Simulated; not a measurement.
# 216-atom supercell of rocksalt MgO

Aim: the perfect cell at several levels of theory (PBEsol, HSE06 and r²SCAN), as the reference that defects and stacks are counted from.

Method: density functional theory, PAW datasets, plane waves.

## (1) The system as built

216 atoms (108 O, 108 Mg); a = 12.643 Å, b = 12.643 Å, c = 12.643 Å, α = 90.00°, β = 90.00°, γ = 90.00°.

The runs, in order: (2) PBEsol cell relaxation at the single k point (½, ½, ½), on 1 × NVIDIA GB300 Max-Q with 8 threads of Arm Neoverse-V2; (3) HSE06 single point at the Γ point alone, on 1 × NVIDIA GB300 Max-Q with 8 threads of Arm Neoverse-V2; (4) r²SCAN single point at the Γ point alone, on 1 × NVIDIA GB300 Max-Q with 8 threads of Arm Neoverse-V2.

## (2) PBEsol relaxation of the cell and the positions

in.yaml reads:

```yaml
crystal:
  lattice:
    - [12.643211, 0.000000, 0.000000]
    - [0.000000, 12.643211, 0.000000]
    - [0.000000, 0.000000, 12.643211]
  atoms:
    - { symbol: O, position: [0.166667, 0.000000, 0.000000] }
    - { symbol: O, position: [0.166667, 0.000000, 0.333333] }
    - { symbol: O, position: [0.166667, 0.000000, 0.666667] }
    - { symbol: O, position: [0.166667, 0.333333, 0.000000] }
    - { symbol: O, position: [0.166667, 0.333333, 0.333333] }
    - { symbol: O, position: [0.166667, 0.333333, 0.666667] }
    - { symbol: O, position: [0.166667, 0.666667, 0.000000] }
    - { symbol: O, position: [0.166667, 0.666667, 0.333333] }
    - { symbol: O, position: [0.166667, 0.666667, 0.666667] }
    - { symbol: O, position: [0.500000, 0.000000, 0.000000] }
    - { symbol: O, position: [0.500000, 0.000000, 0.333333] }
    - { symbol: O, position: [0.500000, 0.000000, 0.666667] }
    - { symbol: O, position: [0.500000, 0.333333, 0.000000] }
    - { symbol: O, position: [0.500000, 0.333333, 0.333333] }
    - { symbol: O, position: [0.500000, 0.333333, 0.666667] }
    - { symbol: O, position: [0.500000, 0.666667, 0.000000] }
    - { symbol: O, position: [0.500000, 0.666667, 0.333333] }
    - { symbol: O, position: [0.500000, 0.666667, 0.666667] }
    - { symbol: O, position: [0.833333, 0.000000, 0.000000] }
    - { symbol: O, position: [0.833333, 0.000000, 0.333333] }
    - { symbol: O, position: [0.833333, 0.000000, 0.666667] }
    - { symbol: O, position: [0.833333, 0.333333, 0.000000] }
    - { symbol: O, position: [0.833333, 0.333333, 0.333333] }
    - { symbol: O, position: [0.833333, 0.333333, 0.666667] }
    - { symbol: O, position: [0.833333, 0.666667, 0.000000] }
    - { symbol: O, position: [0.833333, 0.666667, 0.333333] }
    - { symbol: O, position: [0.833333, 0.666667, 0.666667] }
    - { symbol: O, position: [0.000000, 0.166667, 0.000000] }
    - { symbol: O, position: [0.000000, 0.166667, 0.333333] }
    - { symbol: O, position: [0.000000, 0.166667, 0.666667] }
    - { symbol: O, position: [0.000000, 0.500000, 0.000000] }
    - { symbol: O, position: [0.000000, 0.500000, 0.333333] }
    - { symbol: O, position: [0.000000, 0.500000, 0.666667] }
    - { symbol: O, position: [0.000000, 0.833333, 0.000000] }
    - { symbol: O, position: [0.000000, 0.833333, 0.333333] }
    - { symbol: O, position: [0.000000, 0.833333, 0.666667] }
    - { symbol: O, position: [0.333333, 0.166667, 0.000000] }
    - { symbol: O, position: [0.333333, 0.166667, 0.333333] }
    - { symbol: O, position: [0.333333, 0.166667, 0.666667] }
    - { symbol: O, position: [0.333333, 0.500000, 0.000000] }
    - { symbol: O, position: [0.333333, 0.500000, 0.333333] }
    - { symbol: O, position: [0.333333, 0.500000, 0.666667] }
    - { symbol: O, position: [0.333333, 0.833333, 0.000000] }
    - { symbol: O, position: [0.333333, 0.833333, 0.333333] }
    - { symbol: O, position: [0.333333, 0.833333, 0.666667] }
    - { symbol: O, position: [0.666667, 0.166667, 0.000000] }
    - { symbol: O, position: [0.666667, 0.166667, 0.333333] }
    - { symbol: O, position: [0.666667, 0.166667, 0.666667] }
    - { symbol: O, position: [0.666667, 0.500000, 0.000000] }
    - { symbol: O, position: [0.666667, 0.500000, 0.333333] }
    - { symbol: O, position: [0.666667, 0.500000, 0.666667] }
    - { symbol: O, position: [0.666667, 0.833333, 0.000000] }
    - { symbol: O, position: [0.666667, 0.833333, 0.333333] }
    - { symbol: O, position: [0.666667, 0.833333, 0.666667] }
    - { symbol: O, position: [0.000000, 0.000000, 0.166667] }
    - { symbol: O, position: [0.000000, 0.000000, 0.500000] }
    - { symbol: O, position: [0.000000, 0.000000, 0.833333] }
    - { symbol: O, position: [0.000000, 0.333333, 0.166667] }
    - { symbol: O, position: [0.000000, 0.333333, 0.500000] }
    - { symbol: O, position: [0.000000, 0.333333, 0.833333] }
    - { symbol: O, position: [0.000000, 0.666667, 0.166667] }
    - { symbol: O, position: [0.000000, 0.666667, 0.500000] }
    - { symbol: O, position: [0.000000, 0.666667, 0.833333] }
    - { symbol: O, position: [0.333333, 0.000000, 0.166667] }
    - { symbol: O, position: [0.333333, 0.000000, 0.500000] }
    - { symbol: O, position: [0.333333, 0.000000, 0.833333] }
    - { symbol: O, position: [0.333333, 0.333333, 0.166667] }
    - { symbol: O, position: [0.333333, 0.333333, 0.500000] }
    - { symbol: O, position: [0.333333, 0.333333, 0.833333] }
    - { symbol: O, position: [0.333333, 0.666667, 0.166667] }
    - { symbol: O, position: [0.333333, 0.666667, 0.500000] }
    - { symbol: O, position: [0.333333, 0.666667, 0.833333] }
    - { symbol: O, position: [0.666667, 0.000000, 0.166667] }
    - { symbol: O, position: [0.666667, 0.000000, 0.500000] }
    - { symbol: O, position: [0.666667, 0.000000, 0.833333] }
    - { symbol: O, position: [0.666667, 0.333333, 0.166667] }
    - { symbol: O, position: [0.666667, 0.333333, 0.500000] }
    - { symbol: O, position: [0.666667, 0.333333, 0.833333] }
    - { symbol: O, position: [0.666667, 0.666667, 0.166667] }
    - { symbol: O, position: [0.666667, 0.666667, 0.500000] }
    - { symbol: O, position: [0.666667, 0.666667, 0.833333] }
    - { symbol: O, position: [0.166667, 0.166667, 0.166667] }
    - { symbol: O, position: [0.166667, 0.166667, 0.500000] }
    - { symbol: O, position: [0.166667, 0.166667, 0.833333] }
    - { symbol: O, position: [0.166667, 0.500000, 0.166667] }
    - { symbol: O, position: [0.166667, 0.500000, 0.500000] }
    - { symbol: O, position: [0.166667, 0.500000, 0.833333] }
    - { symbol: O, position: [0.166667, 0.833333, 0.166667] }
    - { symbol: O, position: [0.166667, 0.833333, 0.500000] }
    - { symbol: O, position: [0.166667, 0.833333, 0.833333] }
    - { symbol: O, position: [0.500000, 0.166667, 0.166667] }
    - { symbol: O, position: [0.500000, 0.166667, 0.500000] }
    - { symbol: O, position: [0.500000, 0.166667, 0.833333] }
    - { symbol: O, position: [0.500000, 0.500000, 0.166667] }
    - { symbol: O, position: [0.500000, 0.500000, 0.500000] }
    - { symbol: O, position: [0.500000, 0.500000, 0.833333] }
    - { symbol: O, position: [0.500000, 0.833333, 0.166667] }
    - { symbol: O, position: [0.500000, 0.833333, 0.500000] }
    - { symbol: O, position: [0.500000, 0.833333, 0.833333] }
    - { symbol: O, position: [0.833333, 0.166667, 0.166667] }
    - { symbol: O, position: [0.833333, 0.166667, 0.500000] }
    - { symbol: O, position: [0.833333, 0.166667, 0.833333] }
    - { symbol: O, position: [0.833333, 0.500000, 0.166667] }
    - { symbol: O, position: [0.833333, 0.500000, 0.500000] }
    - { symbol: O, position: [0.833333, 0.500000, 0.833333] }
    - { symbol: O, position: [0.833333, 0.833333, 0.166667] }
    - { symbol: O, position: [0.833333, 0.833333, 0.500000] }
    - { symbol: O, position: [0.833333, 0.833333, 0.833333] }
    - { symbol: Mg, position: [0.000000, 0.000000, 0.000000] }
    - { symbol: Mg, position: [0.000000, 0.000000, 0.333333] }
    - { symbol: Mg, position: [0.000000, 0.000000, 0.666667] }
    - { symbol: Mg, position: [0.000000, 0.333333, 0.000000] }
    - { symbol: Mg, position: [0.000000, 0.333333, 0.333333] }
    - { symbol: Mg, position: [0.000000, 0.333333, 0.666667] }
    - { symbol: Mg, position: [0.000000, 0.666667, 0.000000] }
    - { symbol: Mg, position: [0.000000, 0.666667, 0.333333] }
    - { symbol: Mg, position: [0.000000, 0.666667, 0.666667] }
    - { symbol: Mg, position: [0.333333, 0.000000, 0.000000] }
    - { symbol: Mg, position: [0.333333, 0.000000, 0.333333] }
    - { symbol: Mg, position: [0.333333, 0.000000, 0.666667] }
    - { symbol: Mg, position: [0.333333, 0.333333, 0.000000] }
    - { symbol: Mg, position: [0.333333, 0.333333, 0.333333] }
    - { symbol: Mg, position: [0.333333, 0.333333, 0.666667] }
    - { symbol: Mg, position: [0.333333, 0.666667, 0.000000] }
    - { symbol: Mg, position: [0.333333, 0.666667, 0.333333] }
    - { symbol: Mg, position: [0.333333, 0.666667, 0.666667] }
    - { symbol: Mg, position: [0.666667, 0.000000, 0.000000] }
    - { symbol: Mg, position: [0.666667, 0.000000, 0.333333] }
    - { symbol: Mg, position: [0.666667, 0.000000, 0.666667] }
    - { symbol: Mg, position: [0.666667, 0.333333, 0.000000] }
    - { symbol: Mg, position: [0.666667, 0.333333, 0.333333] }
    - { symbol: Mg, position: [0.666667, 0.333333, 0.666667] }
    - { symbol: Mg, position: [0.666667, 0.666667, 0.000000] }
    - { symbol: Mg, position: [0.666667, 0.666667, 0.333333] }
    - { symbol: Mg, position: [0.666667, 0.666667, 0.666667] }
    - { symbol: Mg, position: [0.166667, 0.166667, 0.000000] }
    - { symbol: Mg, position: [0.166667, 0.166667, 0.333333] }
    - { symbol: Mg, position: [0.166667, 0.166667, 0.666667] }
    - { symbol: Mg, position: [0.166667, 0.500000, 0.000000] }
    - { symbol: Mg, position: [0.166667, 0.500000, 0.333333] }
    - { symbol: Mg, position: [0.166667, 0.500000, 0.666667] }
    - { symbol: Mg, position: [0.166667, 0.833333, 0.000000] }
    - { symbol: Mg, position: [0.166667, 0.833333, 0.333333] }
    - { symbol: Mg, position: [0.166667, 0.833333, 0.666667] }
    - { symbol: Mg, position: [0.500000, 0.166667, 0.000000] }
    - { symbol: Mg, position: [0.500000, 0.166667, 0.333333] }
    - { symbol: Mg, position: [0.500000, 0.166667, 0.666667] }
    - { symbol: Mg, position: [0.500000, 0.500000, 0.000000] }
    - { symbol: Mg, position: [0.500000, 0.500000, 0.333333] }
    - { symbol: Mg, position: [0.500000, 0.500000, 0.666667] }
    - { symbol: Mg, position: [0.500000, 0.833333, 0.000000] }
    - { symbol: Mg, position: [0.500000, 0.833333, 0.333333] }
    - { symbol: Mg, position: [0.500000, 0.833333, 0.666667] }
    - { symbol: Mg, position: [0.833333, 0.166667, 0.000000] }
    - { symbol: Mg, position: [0.833333, 0.166667, 0.333333] }
    - { symbol: Mg, position: [0.833333, 0.166667, 0.666667] }
    - { symbol: Mg, position: [0.833333, 0.500000, 0.000000] }
    - { symbol: Mg, position: [0.833333, 0.500000, 0.333333] }
    - { symbol: Mg, position: [0.833333, 0.500000, 0.666667] }
    - { symbol: Mg, position: [0.833333, 0.833333, 0.000000] }
    - { symbol: Mg, position: [0.833333, 0.833333, 0.333333] }
    - { symbol: Mg, position: [0.833333, 0.833333, 0.666667] }
    - { symbol: Mg, position: [0.166667, 0.000000, 0.166667] }
    - { symbol: Mg, position: [0.166667, 0.000000, 0.500000] }
    - { symbol: Mg, position: [0.166667, 0.000000, 0.833333] }
    - { symbol: Mg, position: [0.166667, 0.333333, 0.166667] }
    - { symbol: Mg, position: [0.166667, 0.333333, 0.500000] }
    - { symbol: Mg, position: [0.166667, 0.333333, 0.833333] }
    - { symbol: Mg, position: [0.166667, 0.666667, 0.166667] }
    - { symbol: Mg, position: [0.166667, 0.666667, 0.500000] }
    - { symbol: Mg, position: [0.166667, 0.666667, 0.833333] }
    - { symbol: Mg, position: [0.500000, 0.000000, 0.166667] }
    - { symbol: Mg, position: [0.500000, 0.000000, 0.500000] }
    - { symbol: Mg, position: [0.500000, 0.000000, 0.833333] }
    - { symbol: Mg, position: [0.500000, 0.333333, 0.166667] }
    - { symbol: Mg, position: [0.500000, 0.333333, 0.500000] }
    - { symbol: Mg, position: [0.500000, 0.333333, 0.833333] }
    - { symbol: Mg, position: [0.500000, 0.666667, 0.166667] }
    - { symbol: Mg, position: [0.500000, 0.666667, 0.500000] }
    - { symbol: Mg, position: [0.500000, 0.666667, 0.833333] }
    - { symbol: Mg, position: [0.833333, 0.000000, 0.166667] }
    - { symbol: Mg, position: [0.833333, 0.000000, 0.500000] }
    - { symbol: Mg, position: [0.833333, 0.000000, 0.833333] }
    - { symbol: Mg, position: [0.833333, 0.333333, 0.166667] }
    - { symbol: Mg, position: [0.833333, 0.333333, 0.500000] }
    - { symbol: Mg, position: [0.833333, 0.333333, 0.833333] }
    - { symbol: Mg, position: [0.833333, 0.666667, 0.166667] }
    - { symbol: Mg, position: [0.833333, 0.666667, 0.500000] }
    - { symbol: Mg, position: [0.833333, 0.666667, 0.833333] }
    - { symbol: Mg, position: [0.000000, 0.166667, 0.166667] }
    - { symbol: Mg, position: [0.000000, 0.166667, 0.500000] }
    - { symbol: Mg, position: [0.000000, 0.166667, 0.833333] }
    - { symbol: Mg, position: [0.000000, 0.500000, 0.166667] }
    - { symbol: Mg, position: [0.000000, 0.500000, 0.500000] }
    - { symbol: Mg, position: [0.000000, 0.500000, 0.833333] }
    - { symbol: Mg, position: [0.000000, 0.833333, 0.166667] }
    - { symbol: Mg, position: [0.000000, 0.833333, 0.500000] }
    - { symbol: Mg, position: [0.000000, 0.833333, 0.833333] }
    - { symbol: Mg, position: [0.333333, 0.166667, 0.166667] }
    - { symbol: Mg, position: [0.333333, 0.166667, 0.500000] }
    - { symbol: Mg, position: [0.333333, 0.166667, 0.833333] }
    - { symbol: Mg, position: [0.333333, 0.500000, 0.166667] }
    - { symbol: Mg, position: [0.333333, 0.500000, 0.500000] }
    - { symbol: Mg, position: [0.333333, 0.500000, 0.833333] }
    - { symbol: Mg, position: [0.333333, 0.833333, 0.166667] }
    - { symbol: Mg, position: [0.333333, 0.833333, 0.500000] }
    - { symbol: Mg, position: [0.333333, 0.833333, 0.833333] }
    - { symbol: Mg, position: [0.666667, 0.166667, 0.166667] }
    - { symbol: Mg, position: [0.666667, 0.166667, 0.500000] }
    - { symbol: Mg, position: [0.666667, 0.166667, 0.833333] }
    - { symbol: Mg, position: [0.666667, 0.500000, 0.166667] }
    - { symbol: Mg, position: [0.666667, 0.500000, 0.500000] }
    - { symbol: Mg, position: [0.666667, 0.500000, 0.833333] }
    - { symbol: Mg, position: [0.666667, 0.833333, 0.166667] }
    - { symbol: Mg, position: [0.666667, 0.833333, 0.500000] }
    - { symbol: Mg, position: [0.666667, 0.833333, 0.833333] }
kpoints:
  mp_grid: { grid: [1, 1, 1], shift: [0.5, 0.5, 0.5] }
hamiltonian:
  xc: pbesol
scf:
  occupations: { method: fermi_dirac, width: 0.01 }
relax:
  f_tol: 0.03
  max_steps: 80
  escape_saddle: false
  adjacent_minimum: "off"
  cell: { fix: [shape] }
output:
  forces: true
  eigenvalues: true
  populations: true
```

Further steps of the session: Single point with HSE06; r²SCAN on the same atoms.

**Question.** What will these runs give? Wanted: for each run, top filled to lowest empty; energy; pressure.

The runs gave:

```
             level           time   k points  top filled to lowest empty (eV)  energy (eV/atom)  pressure (GPa)
PBEsol, relaxation    8.8 s (GPU)  (½, ½, ½)                             6.22        -1237.9357           -0.04
             HSE06  5.3 min (GPU)          Γ                             6.47        -1247.1739               -
            r²SCAN     13 s (GPU)          Γ                             5.61        -1249.1670               -
```

| quantity | value |
| --- | --- |
| relaxation | 2 recorded steps, 0.00 eV gained |
| largest shift | 0.00 Å |
| relaxed cell | a = 12.643 Å, b = 12.643 Å, c = 12.643 Å, α = 90.00°, β = 90.00°, γ = 90.00° |

**Reading.** The atoms kept their fractional positions, and energy and volume hardly changed. At the same k points, r²SCAN gives a spacing 0.86 eV smaller than the 6.47 eV of HSE06. Rows on different k points differ by sampling as well as by level. Measured gap of O108Mg108: 7.83 eV (quoted in “Electronic structure of alkaline earth and post-transition metal oxides”, 2009, arxiv:0908.1581). HSE06 gives 6.47 eV (-17.4 %). Other levels miss it by -28 % (r²SCAN). The calculated gaps hold no lattice vibrations or excitons. The price of HSE06 is about 25 times the time of r²SCAN here. With one k point the spacing samples only the states that fold onto it, so it can exceed the gap over the zone.

**Sources of the measured values.**

From “Electronic structure of alkaline earth and post-transition metal oxides”, 2009, arxiv:0908.1581, for a bulk crystal of O108Mg108: band gap 7.83 eV.
